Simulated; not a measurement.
# Sr3Ti2O7: field gradients as cell or settings change, part 2 of 4

More tests of how the quadrupolar parameters of Sr3Ti2O7 respond to changes of cell, atoms or settings. The cell is a COD entry. Its positions were relaxed in an earlier run. Planned: z stretched by -2 %, ions relaxed; z stretched by -1 %, ions relaxed; z stretched by +1 %, ions relaxed; z stretched by +2 %, ions relaxed.

DFT, PBE, plane-wave PAW, default files, scalar-relativistic, frozen cores.

### Step 3. Z stretched by -1 %, ions relaxed

Contents of input.yaml:

```yaml
crystal:
  lattice:
    - [-1.9495, 1.9495, 10.098]
    - [1.9495, -1.9495, 10.098]
    - [1.9495, 1.9495, -10.098]
  atoms:
    - { symbol: Sr, position: [0.5, 0.5, 0.0] }
    - { symbol: Sr, position: [0.3152994525, 0.3152994525, 0.0] }
    - { symbol: Sr, position: [0.6847005475, 0.6847005475, 0.0] }
    - { symbol: Ti, position: [0.097849926, 0.097849926, 0.0] }
    - { symbol: Ti, position: [0.902150074, 0.902150074, 0.0] }
    - { symbol: O, position: [0.0, 0.0, 0.0] }
    - { symbol: O, position: [0.1941799059, 0.1941799059, 0.0] }
    - { symbol: O, position: [0.8058200941, 0.8058200941, 0.0] }
    - { symbol: O, position: [0.5963329827, 0.0963329827, 0.5] }
    - { symbol: O, position: [0.0963329827, 0.5963329827, 0.5] }
    - { symbol: O, position: [0.4036670173, 0.9036670173, 0.5] }
    - { symbol: O, position: [0.9036670173, 0.4036670173, 0.5] }
kpoints:
  mp_grid: { grid: [11, 11, 11] }
scf:
  occupations: { method: fermi_dirac, width: 0.02 }
hamiltonian:
  xc: pbe
  pseudopotentials: { kind: paw, frozen_core: stored }
output:
  forces: true
  stress: true
  populations: true
  efg: { quadrupole_moments_barn: { Sr: 0.305, Ti: 0.247, O: -0.02558 } }
relax:
  f_tol: 0.02
  max_steps: 60
```

On the command line:

```sh
dft run input.yaml --threads 4 --pin off --max-ram 8192MiB --backend cpu --events-out ev --progress --plain --runs-dir out
```

Log:

```text
Warning: output.stress: scf.convergence.dr2_threshold = 1e-7 eV (the SCF's general default) is looser than the 1.2e-9 eV advised for a printed stress (1e-10 eV for each atom of the cell: 12). What an SCF threshold leaves in a stress goes as its square root, and in the free energy as the threshold itself, and one threshold admits the most on a small cell: of the crystals measured, under no hybrid functional and no lock of the moments, on runs that ended without the residual-converged pass, on stresses that held no estimate of that error, the worst erred by over 100 MPa in a component at 1e-7 eV an atom and by under 5 at 1e-10. Every solve of this run answers to scf.convergence.dr2_threshold, and the tensor of one is reported: a single SCF on the reported geometry and on this run's grids (its basis.xc_grid and basis.ecutrho_ratio typed), with scf.convergence.dr2_threshold at 1.2e-9 eV or tighter, prints it and tightens no other solve. Else set scf.convergence.dr2_threshold to 1.2e-9 eV or tighter. The threshold is an SCF's pass mark: one that does not reach it within its budget of iterations ends unconverged, or closes short of it on a stop that the run arms, and scf.convergence.dr2_threshold's page says what that costs each kind of run
Warning: RAYON_NUM_THREADS=4 ignored (pool sized by the plan → 4); use --threads N
basis.fft_grid_basis auto: the FFT boxes are laid along the combinations [[1, 0, 1], [0, 1, 1], [0, 0, 1]] of the cell's own vectors, 3.899, 3.899 and 10.468 Å long. The dense box has 27×27×72 points. Along the cell's own vectors, as sized, it would have 72×72×72, 7.11 times as many. Of the 16 symmetry operations that the crystal satisfies within crystal.symmetry.tolerance (time reversal apart; of a slab, those that keep its plane) the dense box along the cell's own vectors carries 16, and the one as laid loses 12 of those. basis.fft_grid_basis: typed keeps the cell's own vectors: state it where this run's energies or levels are differenced outside the engine with another run's, or held beside a run that keeps those vectors.
Sr: output.efg is read without spin–orbit coupling, which moves field gradients at and beside such atoms by some per cent and up to a factor of two; PAW files take it under magnetization.noncollinear and magnetization.spin_orbit
Engine: dft, x86_64-unknown-linux-gnu
Pseudopotentials: kind: paw
Pseudopotential: Sr, paw, valence charge 10, recommended cutoff 420 eV (normal), Sr.paw
Pseudopotential: Ti, paw, valence charge 12, recommended cutoff 420 eV (normal), Ti.paw
Pseudopotential: O, paw, valence charge 6, recommended cutoff 420 eV (normal), O.paw
Functional definition: PBE
  parameter kappa = 0.804
  parameter beta = 0.06672455060314922
  exchange = pbe_x(kappa = kappa, mu = beta*pi^2/3)
  correlation = pbe_c(beta = beta)
Crystal: 12 atoms, lattice volume = 153.512 Å³
Basis set: ecut = 420 eV, 3037 PW (Γ), FFT grids on a1+a3, a2+a3, a3, exchange–correlation on 54×54×144 points (8 copies of the dense FFT grid, shifted against one another)
Bands: 60, of which v1, the nominal top of the filled ones, is band 48 counted from 1 (47 counted from 0)
Symmetry: 16 space group operations
Space group: I4/mmm (ITA 139), of the structure as read, at distance tolerance 5.4e-5 Å
k-points: 126 of 1331
Non-local potential: Sr, projectors of the file, l = 0: 3, l = 1: 2, l = 2: 2
Non-local potential: Ti, projectors of the file, l = 0: 3, l = 1: 2, l = 2: 3, l = 3: 1
Non-local potential: O, projectors of the file, l = 0: 2, l = 1: 2, l = 2: 1
PAW form: soft (Blöchl's): semilocal exchange-correlation on the pseudo side does not see the compensation charge
PAW one-centre angular grid: Sr, 110 points (default); XC on 64 Gauss nodes
PAW one-centre angular grid: Ti, 590 points (default); XC on 64 Gauss nodes
PAW one-centre angular grid: O, 110 points (default); XC on 64 Gauss nodes
Initial density: superposition of atomic densities (neutral atoms: chi_scale 0, normalization atom), corrected by the library's trained network
Initial wavefunctions: pseudopotential atomic-orbital guess
Functional: x = pbe(κ = 0.804, μ = 0.2195149727645171), c = pbe(β = 0.06672455060314922)
SCF iter   1: F=—  HF=-19623.783037 eV  |F-HF|=—  |Δ(HF+E_count)|=         —  Δρ=1.89e-3  dr2=6.52e-3  ethr=1.77e-3  ⟨swp⟩=8.7  Hψ=36434  notcnv=0  defer=16
preconditioner: auto → Resta (q_TF=auto, 2.523 Å⁻¹)  ε∞=5.1  [insulator: Δε(μ)=1.967 eV  Ē_g=12.752 eV  σ=0.020 eV  W_gap=1.00  n_scr=44 (ndim 8)  ℏωp=25.8 eV  f_vac=0.015  D(μ)=0.00/eV (n_scr^D=0)  ε∞_Penn≈5.1]
SCF iter   2: F=—  HF=-19623.784335 eV  |F-HF|=—  |Δ(HF+E_count)|=   1.30e-3  Δρ=1.02e-3  dr2=9.75e-4  ethr=6.79e-6  ⟨swp⟩=3.0  Hψ=15035  notcnv=0  defer=745
SCF iter   3: F=—  HF=-19623.784493 eV  |F-HF|=—  |Δ(HF+E_count)|=   1.58e-4  Δρ=5.21e-4  dr2=1.92e-4  ethr=1.02e-6  ⟨swp⟩=2.0  Hψ=10453  notcnv=0  defer=745
SCF iter   4: F=—  HF=-19623.784626 eV  |F-HF|=—  |Δ(HF+E_count)|=   1.33e-4  Δρ=2.31e-4  dr2=5.90e-5  ethr=2.00e-7  ⟨swp⟩=2.0  Hψ=10640  notcnv=0  defer=745
iter 5 did not close the SCF: its close was put off for the readings that it lacked (scf_convergence_deferred on its scf_iter line)
SCF iter   5: F=-19623.784662 eV  HF=-19623.784661 eV  |F-HF|=8.51e-7  |Δ(HF+E_count)|=   3.51e-5  Δρ=6.33e-5  dr2=9.53e-6  ethr=6.14e-8  ⟨swp⟩=2.0  Hψ=9717  notcnv=0  defer=745
SCF iter   6: F=-19623.784665 eV  HF=-19623.784665 eV  |F-HF|=3.75e-8  |Δ(HF+E_count)|=   3.54e-6  Δρ=3.61e-5  dr2=3.05e-6  ethr=9.93e-9  ⟨swp⟩=2.9  Hψ=26069  notcnv=0
SCF 1 converged in 6 iterations: F = -19623.784665 eV  dr2 = 3.05e-6
relax step   1: F+E_penalty+E_count = -19623.78466476 eV  Δ(F+E_penalty+E_count) = +0.000e0 eV  max|allowed force component| = 1.773e-1 eV/Å  Δτ_max = 0.0000 Å  (6 SCF iters, dr2 threshold 1.00e-5 eV, accepted)
Initial density: handed on by an earlier stage of this run
Initial wavefunctions: those handed on with the density
iter 1 solved again at ethr=6.38e-6 eV; its pass at ethr=3.10e-3 eV (dr2=6.12e-3 eV) is discarded
SCF iter   1: F=—  HF=-19623.786322 eV  |F-HF|=—  |Δ(HF+E_count)|=         —  Δρ=1.62e-3  dr2=6.99e-3  ethr=6.38e-6  ⟨swp⟩=2.3  Hψ=21687  notcnv=0  defer=732
preconditioner: auto → Resta (q_TF=auto, 2.523 Å⁻¹)  ε∞=5.1  [insulator: Δε(μ)=1.932 eV  Ē_g=12.752 eV  σ=0.020 eV  W_gap=1.00  n_scr=44 (ndim 8)  ℏωp=25.8 eV  f_vac=0.016  D(μ)=0.00/eV (n_scr^D=0)  ε∞_Penn≈5.1]
SCF iter   2: F=—  HF=-19623.785061 eV  |F-HF|=—  |Δ(HF+E_count)|=   1.26e-3  Δρ=8.94e-4  dr2=1.23e-3  ethr=6.38e-6  ⟨swp⟩=2.0  Hψ=10173  notcnv=0  defer=732
SCF iter   3: F=—  HF=-19623.784510 eV  |F-HF|=—  |Δ(HF+E_count)|=   5.51e-4  Δρ=3.88e-4  dr2=3.85e-4  ethr=1.28e-6  ⟨swp⟩=2.0  Hψ=10935  notcnv=0  defer=732
SCF iter   4: F=—  HF=-19623.784425 eV  |F-HF|=—  |Δ(HF+E_count)|=   8.55e-5  Δρ=1.34e-4  dr2=2.77e-5  ethr=4.01e-7  ⟨swp⟩=2.0  Hψ=10397  notcnv=0  defer=732
SCF iter   5: F=—  HF=-19623.784422 eV  |F-HF|=—  |Δ(HF+E_count)|=   2.62e-6  Δρ=8.11e-5  dr2=8.67e-6  ethr=2.89e-8  ⟨swp⟩=2.0  Hψ=11454  notcnv=0  defer=732
SCF iter   6: F=-19623.784421 eV  HF=-19623.784421 eV  |F-HF|=3.14e-8  |Δ(HF+E_count)|=   1.28e-6  Δρ=1.77e-5  dr2=3.94e-7  ethr=2.05e-9  ⟨swp⟩=3.0  Hψ=28907  notcnv=0
SCF 2 converged in 6 iterations: F = -19623.784421 eV  dr2 = 3.94e-7
relax step   2: F+E_penalty+E_count = -19623.78442078 eV  Δ(F+E_penalty+E_count) = +2.440e-4 eV  max|allowed force component| = 1.619e-1 eV/Å  Δτ_max = 0.0153 Å  (6 SCF iters, dr2 threshold 1.96e-6 eV, rejected (line search))
SCF iter   1: F=—  HF=-19623.787104 eV  |F-HF|=—  |Δ(HF+E_count)|=         —  Δρ=9.26e-4  dr2=2.62e-3  ethr=2.07e-5  ⟨swp⟩=3.3  Hψ=13757  notcnv=0  defer=744
preconditioner: auto → Resta (q_TF=auto, 2.523 Å⁻¹)  ε∞=5.1  [insulator: Δε(μ)=1.974 eV  Ē_g=12.758 eV  σ=0.020 eV  W_gap=1.00  n_scr=44 (ndim 8)  ℏωp=25.8 eV  f_vac=0.016  D(μ)=0.00/eV (n_scr^D=0)  ε∞_Penn≈5.1]
SCF iter   2: F=—  HF=-19623.786708 eV  |F-HF|=—  |Δ(HF+E_count)|=   3.97e-4  Δρ=5.11e-4  dr2=4.35e-4  ethr=2.73e-6  ⟨swp⟩=2.0  Hψ=10212  notcnv=0  defer=744
SCF iter   3: F=—  HF=-19623.786612 eV  |F-HF|=—  |Δ(HF+E_count)|=   9.59e-5  Δρ=2.19e-4  dr2=1.46e-4  ethr=4.53e-7  ⟨swp⟩=2.0  Hψ=10912  notcnv=0  defer=744
SCF iter   4: F=—  HF=-19623.786579 eV  |F-HF|=—  |Δ(HF+E_count)|=   3.35e-5  Δρ=7.80e-5  dr2=9.46e-6  ethr=1.52e-7  ⟨swp⟩=2.0  Hψ=10473  notcnv=0  defer=744
SCF iter   5: F=—  HF=-19623.786276 eV  |F-HF|=—  |Δ(HF+E_count)|=   3.03e-4  Δρ=4.63e-5  dr2=2.65e-6  ethr=9.86e-9  ⟨swp⟩=2.0  Hψ=12864  notcnv=0  defer=744
SCF iter   6: F=—  HF=-19623.786276 eV  |F-HF|=—  |Δ(HF+E_count)|=   3.27e-7  Δρ=1.13e-5  dr2=2.15e-7  ethr=2.76e-9  ⟨swp⟩=2.2  Hψ=10141  notcnv=0  defer=744
SCF iter   7: F=-19623.786276 eV  HF=-19623.786276 eV  |F-HF|=2.57e-8  |Δ(HF+E_count)|=   5.21e-9  Δρ=6.00e-6  dr2=5.75e-8  ethr=1.04e-10  ⟨swp⟩=5.0  Hψ=26153  notcnv=0
SCF 3 converged in 7 iterations: F = -19623.786276 eV  dr2 = 5.75e-8
relax step   3: F+E_penalty+E_count = -19623.78627554 eV  Δ(F+E_penalty+E_count) = -1.611e-3 eV  max|allowed force component| = 5.001e-2 eV/Å  Δτ_max = 0.0072 Å  (7 SCF iters, accepted)
SCF iter   1: F=—  HF=-19623.786980 eV  |F-HF|=—  |Δ(HF+E_count)|=         —  Δρ=4.15e-4  dr2=7.74e-4  ethr=7.28e-6  ⟨swp⟩=2.1  Hψ=12621  notcnv=0  defer=744
preconditioner: auto → Resta (q_TF=auto, 2.523 Å⁻¹)  ε∞=5.1  [insulator: Δε(μ)=1.969 eV  Ē_g=12.754 eV  σ=0.020 eV  W_gap=1.00  n_scr=44 (ndim 8)  ℏωp=25.8 eV  f_vac=0.016  D(μ)=0.00/eV (n_scr^D=0)  ε∞_Penn≈5.1]
SCF iter   2: F=—  HF=-19623.786874 eV  |F-HF|=—  |Δ(HF+E_count)|=   1.07e-4  Δρ=2.33e-4  dr2=1.24e-4  ethr=8.06e-7  ⟨swp⟩=2.0  Hψ=9327  notcnv=0  defer=744
SCF iter   3: F=—  HF=-19623.786849 eV  |F-HF|=—  |Δ(HF+E_count)|=   2.47e-5  Δρ=1.19e-4  dr2=4.84e-5  ethr=1.29e-7  ⟨swp⟩=2.0  Hψ=10920  notcnv=0  defer=744
SCF iter   4: F=—  HF=-19623.786540 eV  |F-HF|=—  |Δ(HF+E_count)|=   3.08e-4  Δρ=3.80e-5  dr2=2.69e-6  ethr=5.04e-8  ⟨swp⟩=2.1  Hψ=10507  notcnv=0  defer=744
SCF iter   5: F=—  HF=-19623.786540 eV  |F-HF|=—  |Δ(HF+E_count)|=   3.33e-7  Δρ=2.44e-5  dr2=8.53e-7  ethr=2.80e-9  ⟨swp⟩=2.4  Hψ=12262  notcnv=0  defer=744
SCF iter   6: F=—  HF=-19623.786540 eV  |F-HF|=—  |Δ(HF+E_count)|=   1.07e-7  Δρ=8.06e-6  dr2=1.05e-7  ethr=8.88e-10  ⟨swp⟩=2.0  Hψ=10486  notcnv=0  defer=744
SCF iter   7: F=-19623.786540 eV  HF=-19623.786540 eV  |F-HF|=2.26e-9  |Δ(HF+E_count)|=   1.94e-8  Δρ=3.16e-6  dr2=1.50e-8  ethr=1.04e-10  ⟨swp⟩=4.0  Hψ=23876  notcnv=0
SCF 4 converged in 7 iterations: F = -19623.786540 eV  dr2 = 1.50e-8
relax step   4: F+E_penalty+E_count = -19623.78654007 eV  Δ(F+E_penalty+E_count) = -2.645e-4 eV  max|allowed force component| = 4.737e-3 eV/Å  Δτ_max = 0.0038 Å  (7 SCF iters, accepted)
NSCF: frozen V_eff on 126 k-points
the band table was solved once a step of the walk had ended and its energy, with any forces and stress, was formed, with the checks that follow a solve (36902 applications of the Hamiltonian). They found nothing against the state; the energy, forces and stress were not computed again (output.eigenvalues in the input reference)
SCF converged after 7 iterations
Free energy (F): -19623.786540 eV
Harris-Foulkes:  -19623.786540 eV  (|F-HF|=2.26e-9)
Internal energy: -19623.786540 eV  (E = F + TS)
E sigma→0 (E₀):  -19623.786540 eV
Fermi energy:    10.449034 eV
--- Per-component energies (eV) ---
  E_band       = -480.473363
  E_kinetic    = 2522.080134
  E_local      = -6359.337698  (includes V_loc(G=0)·N_el)
  E_nonlocal   = 946.453145
  E_hartree    = 2260.185872
  E_xc         = -1243.348419
  E_vxc        = -1405.083032  (∫ρ·V_xc dr)
  E_paw        = -11280.142279  (= ΣΔE_a)
  E_vpaw       = -704.976603  (= ΣTr[D̂ρ^β])
  E_aug_tail   = 0.017530  (compensation charges beyond the density's cutoff)
  E_ewald      = -6469.694824
  E_smearing   = -0.000000  (= −TS)
  E_closure    = -0.000000  (closes the sum)
  Σ components = -19623.786540   (vs F -19623.786540, Δ=0.00e0)
--- Forces (eV/Å), atoms counted from 1 ---
  atom   1  Sr     0.00000000     0.00000000    -0.00000000
  atom   2  Sr    -0.00000000     0.00000000     0.00274882
  atom   3  Sr    -0.00000000    -0.00000000    -0.00274882
  atom   4  Ti     0.00000000    -0.00000000     0.00473680
  atom   5  Ti    -0.00000000     0.00000000    -0.00473680
  atom   6  O      0.00000000    -0.00000000     0.00000000
  atom   7  O     -0.00000000    -0.00000000    -0.00461102
  atom   8  O      0.00000000     0.00000000     0.00461102
  atom   9  O      0.00000000    -0.00000000    -0.00435479
  atom  10  O      0.00000000    -0.00000000    -0.00435479
  atom  11  O     -0.00000000     0.00000000     0.00435479
  atom  12  O     -0.00000000     0.00000000     0.00435479
  max |Σ_I F_I| component: 8.67e-19 eV/Å
--- Stress (GPa, compression-positive) ---
        4.337791      -0.000000       0.000000
       -0.000000       4.337791      -0.000000
        0.000000      -0.000000       5.134225
  P = ⅓ Tr σ = 4.6033 GPa (46.033 kbar)
--- PAW observables at the nuclei: V_zz in 10²¹ V/m², potentials from the cell's mean, atoms counted from 1 ---
  atom   1  Sr V_zz =    +1.226365   η = 0.0000   by run symmetry: allowed   C_q = +9.0443 MHz
            electrostatic potential = -5512.224403 V   contact ρ = none
  atom   2  Sr V_zz =    -5.203066   η = 0.0000   by run symmetry: allowed   C_q = -38.3719 MHz
            electrostatic potential = -5512.417737 V   contact ρ = none
  atom   3  Sr V_zz =    -5.203066   η = 0.0000   by run symmetry: allowed   C_q = -38.3719 MHz
            electrostatic potential = -5512.417737 V   contact ρ = none
  atom   4  Ti V_zz =    -0.686616   η = 0.0000   by run symmetry: allowed   C_q = -4.1008 MHz
            electrostatic potential = -2528.973329 V   contact ρ = none
  atom   5  Ti V_zz =    -0.686616   η = 0.0000   by run symmetry: allowed   C_q = -4.1008 MHz
            electrostatic potential = -2528.973329 V   contact ρ = none
  atom   6  O  V_zz =    +1.345669   η = 0.0000   by run symmetry: allowed   C_q = -0.8323 MHz
            electrostatic potential = -626.621741 V   contact ρ = none
  atom   7  O  V_zz =    -0.886822   η = 0.0000   by run symmetry: allowed   C_q = +0.5485 MHz
            electrostatic potential = -626.622031 V   contact ρ = none
  atom   8  O  V_zz =    -0.886822   η = 0.0000   by run symmetry: allowed   C_q = +0.5485 MHz
            electrostatic potential = -626.622031 V   contact ρ = none
  atom   9  O  V_zz =    +1.341378   η = 0.6971   by run symmetry: allowed   C_q = -0.8297 MHz
            electrostatic potential = -626.310926 V   contact ρ = none
  atom  10  O  V_zz =    +1.341378   η = 0.6971   by run symmetry: allowed   C_q = -0.8297 MHz
            electrostatic potential = -626.310926 V   contact ρ = none
  atom  11  O  V_zz =    +1.341378   η = 0.6971   by run symmetry: allowed   C_q = -0.8297 MHz
            electrostatic potential = -626.310926 V   contact ρ = none
  atom  12  O  V_zz =    +1.341378   η = 0.6971   by run symmetry: allowed   C_q = -0.8297 MHz
            electrostatic potential = -626.310926 V   contact ρ = none
--- Band table (eV; the first three rows and the last of 126) ---
  k-point 0: bands = ["-46.7573", "-46.7568", "-23.1587", "-23.0773", "-23.0553", "-23.0553", "-23.0540", "-23.0540", "-23.0518", "-22.9180", "-22.9123", "-8.2055", "-7.9957", "-7.0217", "-7.0028", "-6.8504", "-6.3641", "-6.3442", "-5.0978", "-5.0978", "-5.0819", "-5.0819", "-4.9561", "-4.9561", "-4.9277", "-4.5218", "-4.4433", "6.0809", "6.6421", "6.6421", "6.6626", "6.6626", "6.9269", "6.9932", "7.5867", "7.6089", "7.7585", "7.7585", "7.9372", "8.0690", "8.0690", "8.4542", "8.4542", "8.8343", "8.8343", "9.1782", "9.1782", "9.2150", "11.4273", "11.5043", "11.9687", "11.9687", "13.0276", "13.0276", "13.9398", "13.9420", "14.2244", "14.4212", "14.6601", "15.3557"]
  k-point 1: bands = ["-46.7571", "-46.7565", "-23.1534", "-23.1046", "-23.0794", "-23.0610", "-23.0597", "-23.0293", "-23.0241", "-22.9234", "-22.9132", "-8.1315", "-7.9430", "-7.0287", "-6.9951", "-6.8931", "-6.4296", "-6.4194", "-5.0994", "-5.0735", "-5.0325", "-4.9934", "-4.9595", "-4.9310", "-4.8957", "-4.5026", "-4.4366", "6.0636", "6.3661", "6.5014", "6.6232", "6.6410", "6.7938", "6.8921", "7.1415", "7.3189", "7.5827", "7.9083", "8.0220", "8.2552", "8.2558", "8.2664", "8.4316", "8.4847", "8.7077", "8.8572", "8.9968", "9.2184", "11.7697", "11.8313", "12.0454", "12.0945", "13.0263", "13.0551", "14.3221", "14.3404", "14.4376", "14.6880", "14.9315", "15.6249"]
  k-point 2: bands = ["-46.7565", "-46.7560", "-23.1579", "-23.1043", "-23.1032", "-23.0763", "-23.0750", "-23.0091", "-22.9987", "-22.9361", "-22.9190", "-7.9257", "-7.8056", "-7.0458", "-6.9751", "-6.9352", "-6.5398", "-6.5165", "-5.1020", "-5.1001", "-5.0066", "-4.9336", "-4.9199", "-4.9056", "-4.7702", "-4.4661", "-4.3926", "5.8746", "5.9758", "6.2189", "6.3547", "6.4092", "6.4950", "6.6769", "6.7431", "7.0487", "7.1810", "7.2904", "7.5020", "8.1166", "8.2782", "8.3021", "8.4051", "8.5816", "8.6038", "8.6995", "8.8237", "9.1328", "12.3476", "12.4192", "12.4347", "12.4945", "13.0971", "13.1747", "14.8128", "15.1716", "15.2801", "15.3668", "15.5107", "16.2513"]
  k-point 125: bands = ["-46.7572", "-46.7566", "-23.1537", "-23.0966", "-23.0781", "-23.0550", "-23.0538", "-23.0505", "-23.0202", "-22.9260", "-22.9086", "-8.1260", "-8.0367", "-7.0251", "-7.0014", "-6.7146", "-6.5907", "-6.3227", "-5.1106", "-5.0737", "-5.0517", "-5.0500", "-5.0154", "-4.9617", "-4.8655", "-4.4789", "-4.4251", "5.9495", "6.4594", "6.5610", "6.6195", "6.6741", "6.7241", "7.1242", "7.3352", "7.7309", "7.7418", "7.9490", "8.1307", "8.1691", "8.1862", "8.3259", "8.3551", "8.5135", "8.7237", "8.9221", "8.9419", "9.1039", "11.6185", "11.6780", "12.2011", "12.2558", "12.8465", "12.8469", "14.0872", "14.1336", "14.3420", "14.7333", "14.7962", "15.4852"]
--- Relaxed structure (4 steps of the walk, 3 accepted, 0 SCFs on fresh bases) ---
  F+E_penalty+E_count = -19623.78654007 eV   max|allowed force component| = 4.737e-3 eV/Å
  atoms:
    - { symbol: Sr, position: [0.5, 0.5, 1.323483833682927e-34] }
    - { symbol: Sr, position: [0.3153997204389444, 0.3153997204389444, -2.1187639990815123e-34] }
    - { symbol: Sr, position: [0.6846002795610556, 0.6846002795610556, -2.1342000880176756e-34] }
    - { symbol: Ti, position: [0.09802261674815553, 0.09802261674815553, 2.3692788591079974e-34] }
    - { symbol: Ti, position: [0.9019773832518445, 0.9019773832518445, 2.450318326022855e-34] }
    - { symbol: O, position: [-7.157867382884409e-21, -7.157867382884514e-21, -7.603881726991327e-35] }
    - { symbol: O, position: [0.19471422423147053, 0.19471422423147053, -3.2919067582299313e-34] }
    - { symbol: O, position: [0.8052857757685296, 0.8052857757685296, -3.1684180467406243e-34] }
    - { symbol: O, position: [0.5964264006194384, 0.0964264006194385, 0.49999999999999994] }
    - { symbol: O, position: [0.0964264006194385, 0.5964264006194384, 0.49999999999999994] }
    - { symbol: O, position: [0.4035735993805616, 0.9035735993805616, 0.49999999999999994] }
    - { symbol: O, position: [0.9035735993805616, 0.4035735993805616, 0.49999999999999994] }
--- Löwdin populations: 12 sites ---
  site symbol       q [e]
     0     Sr      8.2679
     1     Sr      8.2899
     2     Sr      8.2899
     3     Ti     10.8193
     4     Ti     10.8193
     5      O      6.8999
     6      O      7.0684
     7      O      7.0684
     8      O      6.8870
     9      O      6.8870
    10      O      6.8870
    11      O      6.8870
  spilling = 0.009678 (of n_electrons = 96.000000)
```

Wall time 64 s (4 threads of Intel Xeon Platinum 8259CL at 2.50GHz (Skylake/Cascade Lake), shared host); peak memory 1.3 GiB.

Step by step:

```csv
step,energy change (eV),largest force component (eV/Å)
1,0.0000,0.177
2 (rejected),0.0002,0.162
3,-0.0016,0.050
4,-0.0019,0.005
```

Largest displacement: 0.011 Å (atom 7 and its like, O); mean 0.003 Å.

The run ends with gap on the mesh 1.96 eV, largest force 0.005 eV/Å, pressure 4.6 GPa.

What changed since step 2 (V_zz in 10²¹ V/m²):

```csv
site,atoms,"V_zz, step 2","V_zz, step 3","η, step 2","η, step 3"
Sr1,1,1.18,1.23,0.00,0.00
Sr2,"2, 3",-5.88,-5.20,0.00,0.00
Ti,"4, 5",-1.52,-0.69,0.00,0.00
O6,6,1.06,1.35,0.00,0.00
O7,"7, 8",-1.21,-0.89,0.00,0.00
O9,"9, 10, 11, …",1.40,1.34,0.89,0.70
```

The sizes of the gradients above 0.15 moved by 19 % in the median, 55 % at the site that moves most (small gradients counted from 0.15; Ti, -1.52 to -0.69). With rigid cores the core electrons don't respond to the crystal's field.

[end of part 2 of 4]
